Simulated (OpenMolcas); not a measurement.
# Re⁶⁺ among point charges: CASSCF and CASPT2 levels and susceptibility

Aim: the splitting of the states of Re⁶⁺ in the field of 5 point charges, its lowest levels with spin-orbit coupling and its magnetic susceptibility.

Program: OpenMolcas 26.06. Level of theory: state-averaged CASSCF and CASPT2, spin-orbit coupling by RASSI with atomic mean-field integrals. These are calculated values, not measurements, unless marked.

## Step 1: Starting point

| Quantity | Value |
| --- | --- |
| Species | Re⁶⁺ (rhenium, Z = 75, 69 electrons) |
| Basis | ANO-RCC-VDZP [7s6p4d2f1g], 68 functions |
| Scalar Hamiltonian | DKH2, point nucleus |
| Inactive shells | 1s 2s 2p 3s 3p 3d 4s 4p 4d 4f 5s 5p |
| Active space | 1 electron in 5 orbitals (5d) |
| Some configurations of this space | 5d |
| Orbitals | optimised for each spin and parity, averaged over all roots |

The outer shells:

5d
```
5d [↑ ][  ][  ][  ][  ]
```

The ion sits among 5 point charges of -2 e arranged as a trigonal bipyramid (D3h), 2.04 Å from the ion, with the axial distance 2.264 Å.

Each step is its own input file, run in one work folder so that later steps find the files of earlier ones. Labels, J, g values, rates, χT and fits are worked out afterwards by a script from the matrices that RASSI stores.

## Step 2: Basis and integrals

File a.inp:

```
&GATEWAY
Coord
1

Re 0.0 0.0 0.0
Basis=ANO-RCC-VDZP
Group=NoSym
NoMove
AngMom=0.0 0.0 0.0
AMFI
XField
5 Angstrom 0
2.040000 0.000000 0.000000 -2.000000
-1.020000 1.766692 0.000000 -2.000000
-1.020000 -1.766692 0.000000 -2.000000
0.000000 0.000000 2.264400 -2.000000
0.000000 0.000000 -2.264400 -2.000000
&SEWARD
```

The run is started by

```console
OMP_NUM_THREADS=1 MOLCAS_MEM=1689 MOLCAS_PROJECT=a pymolcas a.inp > a.log
```

The program printed:

```text
Basis set label: RE.ANO-RCC...7S6P4D2F1G.

      Electronic valence basis set:
      ------------------
      Associated Effective Charge  75.000000 au
      Associated Actual Charge     75.000000 au
      Nuclear Model: Point charge

      Shell  nPrim  nBasis  Cartesian Spherical Contaminant
         s      24       7        X
         p      21       6        X
         d      15       4                 X
         f      11       2                 X
         g       4       1                 X
                  Relativistic Douglas-Kroll-Hess integrals:
                    - DKH order of Hamiltonian: 2
                    - DKH order of Properties : 0
                  Atomic mean-field integrals
```

## Step 3: CASSCF: doublets, 5 roots

File a.inp:

```
&RASSCF
FileOrb=start.orb
Symmetry=1
Spin=2
nActEl=1 0 0
Inactive=34
Ras2=5
CIRoot=5 5 1
SDav=5
CIMx=300
Iter=120 100
PrWF=0.3
OrbListing=Nothing
MaxOrb=0
>>> COPY $Project.JobIph JOB001
```

start.orb holds the contracted functions of the basis, ordered by shell, or the orbitals of the step before.

The program printed, cut to the lines that bear on the results:

```text
[...]
      Number of active orbitals                  5
[...]
      Spin quantum number                      0.5
[...]
      Active orbitals                            5
[...]
      Number of CSFs                             5
      Number of root(s) required                 5
[...]
      Convergence after  9 iterations
[...]
      Natural orbitals and occupation numbers for root  1
      sym 1:  -0.000000   1.000000   0.000000   0.000000   0.000000
      Natural orbitals and occupation numbers for root  2
      sym 1:   0.000000   0.000000   0.000000   1.000000   0.000000
      Natural orbitals and occupation numbers for root  3
      sym 1:   1.000000   0.000000   0.000000   0.000000  -0.000000
::    RASSCF root number  1 Total energy: -16683.91602751
::    RASSCF root number  2 Total energy: -16683.91602751
::    RASSCF root number  3 Total energy: -16683.90303275
::    RASSCF root number  4 Total energy: -16683.90303275
::    RASSCF root number  5 Total energy: -16683.89034257
```

## Step 4: State interaction with spin-orbit coupling

File a.inp:

```
&RASSI
NrOfJobIphs=1 5
1 2 3 4 5
IphNames
JOB001
EJob
SpinOrbit
DIPRint=1.0
SOCoupling=1000.0
Subsets=2
Property=9
'ANGMOM' 1 'ANGMOM' 2 'ANGMOM' 3 'MLTPL  1' 1 'MLTPL  1' 2 'MLTPL  1' 3
'AMFI' 1 'AMFI' 2 'AMFI' 3
SOProperty=3
'ANGMOM' 1 'ANGMOM' 2 'ANGMOM' 3
```

The run is started by

```console
OMP_NUM_THREADS=1 MOLCAS_MEM=1689 MOLCAS_PROJECT=a pymolcas a.inp > a.log
```

The program printed, cut to the lines that bear on the results:

```text
SPIN-FREE ENERGIES:
  (Shifted by EMIN (a.u.) =     -16683.9160275114)
 SF State       Relative EMIN(au)   Rel lowest level(eV)    D:o, cm**(-1)      L_eff
     1             0.0000000000        0.0000000000              0.0000         2.0
     2             0.0000000012        0.0000000315              0.0003         2.0
     3             0.0129947596        0.3536054219           2852.0201         2.0
     4             0.0129947642        0.3536055491           2852.0211         2.0
     5             0.0256849460        0.6989229861           5637.1941         2.0
     Dipole printing threshold changed to   1.00000000E+00
[...]
Eigenvalues of complex Hamiltonian:
   -----------------------------------
  (Shifted by EMIN (a.u.) =     -16683.9160275114)
 SO State       Relative EMIN(au)   Rel lowest level(eV)    D:o, cm**(-1)     J-value
     1            -0.0257915000        0.0000000000              0.0000         1.5
     2            -0.0257915000        0.0000000000              0.0000         1.5
     3            -0.0234881162        0.0626782665            505.5343         0.8
     4            -0.0234881162        0.0626782665            505.5343         0.8
     5             0.0253055281        1.3904209661          11214.5014         2.1
     6             0.0253055281        1.3904209661          11214.5014         2.1
     7             0.0351970851        1.6595839443          13385.4472         1.2
     8             0.0351970851        1.6595839443          13385.4472         1.2
     9             0.0404514739        1.8025631484          14538.6523         2.4
    10             0.0404514739        1.8025631484          14538.6523         2.4
Weights of the five most important spin-orbit-free states for each spin-orbit state.
[...]
```

These steps took 2.6 s in all on 1 thread, shared host.

States without spin-orbit coupling:

```csv
state,degeneracy,E (cm-1),free-ion L (%)
2E,2,0,D (100)
2E,2,2852,D (100)
2A1,1,5637,D (100)
```

With spin-orbit coupling:

| E (cm-1) | Degeneracy | Label | 2S+1 | g |
| --- | --- | --- | --- | --- |
| 0.0 | 2 | E1/2 | 2 | 0.44 1.59 1.59 |
| 505.5 | 2 | E3/2 | 2 | 0.00 0.00 2.57 |
| 11215 | 2 | E3/2 | 2 | 0.00 0.00 3.41 |
| 13385 | 2 | E1/2 | 2 | 0.00 0.00 5.99 |
| 14539 | 2 | E1/2 | 2 | 1.56 3.59 3.59 |

Labels of spin-orbit levels are those of the rotation subgroup (D3 for D3h). Principal g values are given for doublets only; a zero marks a field direction without first-order Zeeman splitting.

Powder χT (cm³ K/mol): 0.17 at 2 K, 0.17 at 5 K, 0.17 at 10 K, 0.17 at 20 K, 0.18 at 50 K, 0.19 at 100 K, 0.20 at 150 K, 0.21 at 200 K, 0.22 at 250 K, 0.23 at 300 K.

## Step 5: CASPT2: IPEA 0.25, imaginary shift 0.1 (closed shells correlated: 4f 5s 5p)

File a.inp:

```
>>> COPY JOB001 $Project.JobIph
&CASPT2
Multistate=5 1 2 3 4 5
NoMult
Frozen=23
IPEA=0.25
Imaginary=0.1
MaxIter=60
WThr=0.0 0.3 0.05
PrWF=0.5
NoMix
```

The program printed:

```text
Orbital specifications:
      -----------------------

      Symmetry species                           1
                                                 a
      Frozen orbitals                           23
      Inactive orbitals                         11
      Active orbitals                            5
      Secondary orbitals                        29
      Deleted orbitals                           0
      Number of basis functions                 68
Type of calculation                        SS-CASPT2
      Fock operator                              state-specific
      IPEA shift                                 0.25
      Real shift                                 0.00
      Imaginary shift                            0.10
      The input orbitals will be transformed to quasi-canonical
Reference energy:      -16683.9160275114
      E2 (Non-variational):      -0.6809729999
      Shift correction:          -0.0000789665
      E2 (Variational):          -0.6810519664
      Total energy:          -16684.5970794778
      Residual norm:              0.0000000752
      Reference weight:           0.93995
      Contributions to the CASPT2 correlation energy
      Active & Virtual Only:          0.0000000000
      One Inactive Excited:          -0.0456410861
      Two Inactive Excited:          -0.6353319138
Reference energy:      -16683.9160275103
      E2 (Non-variational):      -0.6809730811
      Shift correction:          -0.0000789668
      E2 (Variational):          -0.6810520479
      Total energy:          -16684.5970795581
      Residual norm:              0.0000000734
      Reference weight:           0.93995
      Contributions to the CASPT2 correlation energy
      Active & Virtual Only:          0.0000000000
      One Inactive Excited:          -0.0456411887
      Two Inactive Excited:          -0.6353318924
::    CASPT2 Root  1     Total energy: -16684.59707948
::    CASPT2 Root  2     Total energy: -16684.59707956
::    CASPT2 Root  3     Total energy: -16684.58422538
::    CASPT2 Root  4     Total energy: -16684.58462827
::    CASPT2 Root  5     Total energy: -16684.57147631
```

Time for this run: 1.8 s (1 thread, shared host).

SS-CASPT2: lowest energy less the reference's lowest, -0.6811 hartree; reference weights 0.940.

States without spin-orbit coupling:

```csv
state,degeneracy,E (cm-1),free-ion L (%)
2E,2,0,D (100)
2E,2,2777,D (100)
2A1,1,5619,D (100)
```

With spin-orbit coupling:

```csv
E (cm-1),Degeneracy,Label,2S+1,g
0,2,E1/2,2,0.45 1.59 1.59
460,2,E3/2,2,0.00 0.00 2.57
11200,2,E3/2,2,0.00 0.00 3.42
13310,2,E1/2,2,0.00 0.00 5.99
14530,2,E1/2,2,1.55 3.59 3.59
```

Powder χT (cm³ K/mol): 0.17 at 2 K, 0.17 at 5 K, 0.17 at 10 K, 0.17 at 20 K, 0.18 at 50 K, 0.19 at 100 K, 0.21 at 150 K, 0.22 at 200 K, 0.23 at 250 K, 0.24 at 300 K.

## Step 6: The methods side by side

A. CASSCF
B. SS-CASPT2, IPEA 0.25, imaginary shift 0.1 (closed shells correlated: 4f 5s 5p)

```csv
method,ground state,first state of that spin (cm-1),first gap with spin-orbit (cm-1),χT at 300 K
A,2E,2E 2852,505.5,0.23
B,2E,2E 2777,456.3,0.24
```

## Step 7: Outcome

```
                                            quantity                                                                           value
                                              method  SS-CASPT2, IPEA 0.25, imaginary shift 0.1 (closed shells correlated: 4f 5s 5p)
                              spin-free ground state                                                  2E, 2-fold in its orbital part
first state of the same spin within the active space                                                                 2E at 2780 cm⁻¹
                                        lowest level                                               2-fold E1/2, g = 0.45, 1.59, 1.59
                                          next level                                                                      456.3 cm⁻¹
                                         χT at 300 K                                                                  0.24 cm³ K/mol
                           effective moment at 300 K                                                                         1.37 μB
```

Cost by method:

```csv
method,time of its own steps,time with the reference
A. CASSCF,2.6 s,2.6 s
"B. SS-CASPT2, IPEA 0.25, imaginary shift 0.1, +4f 5s 5p",1.8 s,4.4 s
```

Times are of one thread on a shared host.

The spin-free ground state (2E) comes to 100 % from free-ion D terms and keeps the highest spin of the shell. χT at 300 K is 0.24, against 0.38 cm³ K/mol for the spin alone, so orbital moment lowers it. CASPT2 does not keep the components of a term degenerate, and the means are used. The field of point charges can differ much from that of real complexes. This is an electrostatic model: the charges have no orbitals.
